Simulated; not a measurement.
# CH5AlFPS: single points with varied inputs, part 2 of 2

Gaussian basis; the settings change from run to run.

## Step 7: CCSD(T)/def2-TZVP

Options: a grid of angular degree 11, correlated electrons set to all, 1 DIIS vectors, high accuracy.

File in.yaml:

```yaml
crystal:
  periodic: [false, false, false]
  atoms:
    - {symbol: F, position_ang: [-1.270002, -0.862972, 1.901816]}
    - {symbol: C, position_ang: [-0.347405, -0.356285, 1.029707]}
    - {symbol: Al, position_ang: [0.657783, -1.524116, -0.218157]}
    - {symbol: S, position_ang: [-1.213254, 0.036525, -0.604838]}
    - {symbol: P, position_ang: [-0.300460, 1.825334, -1.280364]}
    - {symbol: H, position_ang: [0.018883, 0.597481, 1.412749]}
    - {symbol: H, position_ang: [1.966901, -0.908900, -0.865858]}
    - {symbol: H, position_ang: [0.153717, -3.011868, -0.385037]}
    - {symbol: H, position_ang: [-0.605795, 2.612889, -0.137148]}
    - {symbol: H, position_ang: [1.022633, 1.540714, -0.850068]}
basis:
  gaussian: {orbitals: def2-TZVP, final_grid: {core_spheres: 5, valence_spheres: 4, degree: 11}}
hamiltonian: {xc: {name: HF}}
correlation: {method: ccsd_t, electrons: all, diis_vectors: 1}
accuracy: high
```

The run is started by

```sh
> dft run in.yaml --threads 4 --pin off --events-out ev --progress --plain --max-ram 10444MiB
```

Log (excerpt; [...] marks lines left out):

```text
Functional definition: HF
  name "HF"
  cite "Fock, Z. Phys. 61, 126 (1930) doi:10.1007/BF01340294"
  parent pbe
[...]
3740 factors; integrals over basis functions are off by at most 1.5e-8 eV
[...]
mean field -30489.32880595 eV, -1120.4621672095 hartree, gradient 2.0e-8 eV, S^2 0.000000; 0 other end points of the search recorded, 0 dependent functions left out
reference -30489.32880595 eV, -1120.4621672095 hartree; 32, 32 occupied and 171, 171 virtual orbitals, 3740 factors
second order -31.93075443 eV of doubles, -0.00000000 eV of singles
cycle   1  -32.60068206 eV  change   -6.7e-1 eV  update   1.2e-1
[...]
cycle  34  -33.44113137 eV  change   -4.4e-9 eV  update   7.3e-9
perturbative correction -1.09875143 eV, -0.0403783702 hartree
Total energy: -30523.86868875 eV, -1121.7314844902 hartree
```

Wall time 6.8 min (4 threads of INTEL XEON PLATINUM 8581C at 2.30GHz, shared host); peak memory 8.2 GiB.

T1 0.010.

## Step 8: B2PLYP/aug-pcseg-2

Options: multiplicity 3, relativity set to scalar.

in.yaml, as its differences from that of step 7:

```diff
@@ -14,5 +14,5 @@
 basis:
-  gaussian: {orbitals: def2-TZVP, final_grid: {core_spheres: 5, valence_spheres: 4, degree: 11}}
-hamiltonian: {xc: {name: HF}}
-correlation: {method: ccsd_t, electrons: all, diis_vectors: 1}
-accuracy: high
+  gaussian: {orbitals: aug-pcseg-2}
+magnetization: {spin_polarized: true, initial_magnetization: 2}
+hamiltonian: {xc: {name: B2PLYP}, pseudopotentials: {relativity: scalar}}
+output: {forces: true}
```

Launched as before.

Log (excerpt; [...] marks lines left out):

```text
Functional definition: B2PLYP
  name "B2PLYP"
  cite "Grimme, J. Chem. Phys. 124, 034108 (2006) doi:10.1063/1.2148954"
  cite "Becke, Phys. Rev. A 38, 3098 (1988) doi:10.1103/PhysRevA.38.3098"
  cite "Lee, Yang & Parr, Phys. Rev. B 37, 785 (1988) doi:10.1103/PhysRevB.37.785"
[...]
2246 factors; integrals over basis functions are off by at most 6.9e-4 eV
[...]
mean field -30594.00937856 eV, -1124.3091072978 hartree, gradient 5.9e-6 eV, S^2 2.016271; 6 other end points of the search recorded, 0 dependent functions left out
17 core orbitals not correlated: weight in the atoms' cores, before any rotation towards them, 1.000 or more for the frozen orbitals, at most 0.000 for the correlated occupied ones
reference -30594.00960161 eV, -1124.3091154947 hartree; 16, 14 occupied and 324, 326 virtual orbitals, 2246 factors
second order -27.95397232 eV of doubles, -0.00000000 eV of singles
[...]
Relativity: scalar
Atom 0 at    -1.270002    -0.862972     1.901816 Å, force     0.840111    -0.010960     0.458894 eV/Å
Atom 1 at    -0.347405    -0.356285     1.029707 Å, force    -3.111248     0.986101     0.631289 eV/Å
Atom 2 at     0.657783    -1.524116    -0.218157 Å, force    -0.083223    -0.689484    -1.511541 eV/Å
Atom 3 at    -1.213254     0.036525    -0.604838 Å, force     0.073363    -4.278458     1.095920 eV/Å
Atom 4 at    -0.300460     1.825334    -1.280364 Å, force     1.765043     4.321731    -0.678886 eV/Å
Atom 5 at     0.018883     0.597481     1.412749 Å, force     0.651612    -0.076882     0.263719 eV/Å
Atom 6 at     1.966901    -0.908900    -0.865858 Å, force    -0.082823     0.032758     0.357951 eV/Å
Atom 7 at     0.153717    -3.011868    -0.385037 Å, force     0.183772     0.182346     0.228385 eV/Å
Atom 8 at    -0.605795     2.612889    -0.137148 Å, force    -0.124975    -0.260336    -0.113152 eV/Å
Atom 9 at     1.022633     1.540714    -0.850068 Å, force    -0.111632    -0.206817    -0.732580 eV/Å
Dipole moment:     0.257036    -0.138595     0.341871 e Å
```

Wall time 77 s (4 threads of INTEL XEON PLATINUM 8581C at 2.30GHz, shared host); peak memory 2.4 GiB.

Largest force 4.717 eV/Å, dipole 2.16 D, ⟨S²⟩ 2.016.

## Step 9: B2PLYP/6-31G

This run has charge +1, multiplicity 2, high accuracy.

in.yaml, as its differences from that of step 8:

```diff
@@ -14,5 +14,7 @@
 basis:
-  gaussian: {orbitals: aug-pcseg-2}
-magnetization: {spin_polarized: true, initial_magnetization: 2}
-hamiltonian: {xc: {name: B2PLYP}, pseudopotentials: {relativity: scalar}}
+  gaussian: {orbitals: 6-31G}
+total_charge: 1
+magnetization: {spin_polarized: true, initial_magnetization: 1}
+hamiltonian: {xc: {name: B2PLYP}}
+accuracy: high
 output: {forces: true}
```

Same command.

Log (excerpt; [...] marks lines left out):

```text
Functional definition: B2PLYP
  name "B2PLYP"
  cite "Grimme, J. Chem. Phys. 124, 034108 (2006) doi:10.1063/1.2148954"
  cite "Becke, Phys. Rev. A 38, 3098 (1988) doi:10.1103/PhysRevA.38.3098"
  cite "Lee, Yang & Parr, Phys. Rev. B 37, 785 (1988) doi:10.1103/PhysRevB.37.785"
[...]
1681 factors; integrals over basis functions are off by at most 4.7e-9 eV
[...]
mean field -30520.74873878 eV, -1121.6168284436 hartree, gradient 2.0e-8 eV, S^2 0.761860; 4 other end points of the search recorded, 0 dependent functions left out
17 core orbitals not correlated: weight in the atoms' cores, before any rotation towards them, 1.000 or more for the frozen orbitals, at most 0.000 for the correlated occupied ones
reference -30520.74876745 eV, -1121.6168294972 hartree; 15, 14 occupied and 35, 36 virtual orbitals, 1681 factors
second order -12.93417511 eV of doubles, -0.00000000 eV of singles
[...]
Atom 0 at    -1.270002    -0.862972     1.901816 Å, force     0.192618    -0.769407     0.549115 eV/Å
Atom 1 at    -0.347405    -0.356285     1.029707 Å, force    -2.144961     2.675046     1.519680 eV/Å
Atom 2 at     0.657783    -1.524116    -0.218157 Å, force     1.773747    -2.712668    -1.671442 eV/Å
Atom 3 at    -1.213254     0.036525    -0.604838 Å, force    -1.641239    -2.074393    -0.637591 eV/Å
Atom 4 at    -0.300460     1.825334    -1.280364 Å, force     0.650974     2.304700    -0.706057 eV/Å
Atom 5 at     0.018883     0.597481     1.412749 Å, force     0.919351    -0.306458     0.508308 eV/Å
Atom 6 at     1.966901    -0.908900    -0.865858 Å, force    -0.033534     0.431408     0.292158 eV/Å
Atom 7 at     0.153717    -3.011868    -0.385037 Å, force    -0.171823     0.089591     0.298508 eV/Å
Atom 8 at    -0.605795     2.612889    -0.137148 Å, force    -0.198210     0.433665     0.208183 eV/Å
Atom 9 at     1.022633     1.540714    -0.850068 Å, force     0.653076    -0.071484    -0.360861 eV/Å
Dipole moment:     0.577743     0.494287     0.070797 e Å
```

It took 9 s on 4 threads of INTEL XEON PLATINUM 8581C at 2.30GHz, shared host; peak memory 0.45 GiB.

Largest force 3.750 eV/Å, ⟨S²⟩ 0.762.

## Step 10: PBE0-DH/def2-mTZVP

This run has multiplicity 3, atoms shaken by 0.03 Å.

File in.yaml:

```yaml
crystal:
  periodic: [false, false, false]
  atoms:
    - {symbol: F, position_ang: [-1.237357, -0.901657, 1.955165]}
    - {symbol: C, position_ang: [-0.363695, -0.384085, 1.044598]}
    - {symbol: Al, position_ang: [0.661754, -1.563088, -0.175253]}
    - {symbol: S, position_ang: [-1.189427, 0.051265, -0.617158]}
    - {symbol: P, position_ang: [-0.328871, 1.810042, -1.329619]}
    - {symbol: H, position_ang: [-0.017910, 0.638478, 1.464607]}
    - {symbol: H, position_ang: [1.928862, -0.938080, -0.861666]}
    - {symbol: H, position_ang: [0.166864, -2.999098, -0.401053]}
    - {symbol: H, position_ang: [-0.590629, 2.659452, -0.099210]}
    - {symbol: H, position_ang: [1.005791, 1.521546, -0.807264]}
basis:
  gaussian: {orbitals: def2-mTZVP}
magnetization: {spin_polarized: true, initial_magnetization: 2}
hamiltonian: {xc: {name: PBE0-DH}}
output: {forces: true}
```

Same command.

Log (excerpt; [...] marks lines left out):

```text
Functional definition: PBE0-DH
  name "PBE0-DH"
  cite "Brémond & Adamo, J. Chem. Phys. 135, 024106 (2011) doi:10.1063/1.3604569"
  cite "Perdew, Burke & Ernzerhof, Phys. Rev. Lett. 77, 3865 (1996) doi:10.1103/PhysRevLett.77.3865"
[...]
1065 factors; integrals over basis functions are off by at most 9.1e-4 eV
[...]
mean field -30532.53372065 eV, -1122.0499185392 hartree, gradient 7.5e-6 eV, S^2 2.024523; 6 other end points of the search recorded, 0 dependent functions left out
17 core orbitals not correlated: weight in the atoms' cores, before any rotation towards them, 1.000 or more for the frozen orbitals, at most 0.000 for the correlated occupied ones
reference -30532.53374405 eV, -1122.0499193990 hartree; 16, 14 occupied and 86, 88 virtual orbitals, 1065 factors
second order -22.19527793 eV of doubles, -0.00000000 eV of singles
[...]
Total energy: -30535.30815379 eV, -1122.1518770764 hartree
Atom 0 at    -1.237357    -0.901657     1.955165 Å, force     0.915639    -0.293535     0.170095 eV/Å
Atom 1 at    -0.363695    -0.384085     1.044598 Å, force    -2.542017     2.087298     2.295762 eV/Å
Atom 2 at     0.661754    -1.563088    -0.175253 Å, force     0.633154    -0.292473    -0.952858 eV/Å
Atom 3 at    -1.189427     0.051265    -0.617158 Å, force     0.158962    -2.125580     0.650023 eV/Å
Atom 4 at    -0.328871     1.810042    -1.329619 Å, force     1.353297     4.173127     0.031428 eV/Å
Atom 5 at    -0.017910     0.638478     1.464607 Å, force     0.195377    -1.814942    -0.628359 eV/Å
Atom 6 at     1.928862    -0.938080    -0.861666 Å, force     0.150623     0.213561     0.075467 eV/Å
Atom 7 at     0.166864    -2.999098    -0.401053 Å, force    -0.231572    -0.558519     0.223225 eV/Å
Atom 8 at    -0.590629     2.659452    -0.099210 Å, force    -0.122413    -1.047964    -1.216050 eV/Å
Atom 9 at     1.005791     1.521546    -0.807264 Å, force    -0.511049    -0.340972    -0.648732 eV/Å
Dipole moment:     0.181344     0.010729     0.331541 e Å
```

Run time: 9 s. Hardware: 4 threads of INTEL XEON PLATINUM 8581C at 2.30GHz, shared host; peak memory 0.49 GiB.

Largest force 4.387 eV/Å, dipole 1.82 D, ⟨S²⟩ 2.025.

## Step 11: The runs in one table

```csv
level,charge,multiplicity,geometry,functions,energy (eV),time
B2GP-PLYP/def2-mTZVPP,1,2,relaxed,144,-30530.254,8 s
SVWN5/def2-mTZVP,0,1,relaxed,119,-30429.799,0.4 s
revPBE/def2-mTZVP,0,3,shaken,119,-30546.379,3.7 s
BHLYP/aug-cc-pVDZ,0,1,relaxed,172,-30554.795,1.8 s
CAM-B3LYP/cc-pVTZ,0,1,relaxed,232,-30557.524,1.9 s
CCSD(T)/def2-TZVP,0,1,relaxed,203,-30523.869,6.8 min
B2PLYP/aug-pcseg-2,0,3,relaxed,357,-30601.557,77 s
B2PLYP/6-31G,1,2,relaxed,67,-30524.241,9 s
PBE0-DH/def2-mTZVP,0,3,shaken,119,-30535.308,9 s
```

## Step 12: Summary of results

The summary covers parts 1 to 2.

| quantity | value |
| --- | --- |
| runs | 9 |
| quickest | SVWN5/def2-mTZVP, 0.4 s |
| slowest | CCSD(T)/def2-TZVP, 6.8 min |
| spread of total energies, same state and geometry | 127.7 eV |

In words: CCSD(T)/def2-TZVP took 1022 times as long as SVWN5/def2-mTZVP. The jobs differ in tasks and options as well as level. The totals spread over 128 eV; they can't be compared across methods or bases.

Hardware for the timed runs behind this: 4 threads of Intel Xeon Platinum 8581C. The machines were shared with other jobs. The program was a development build.
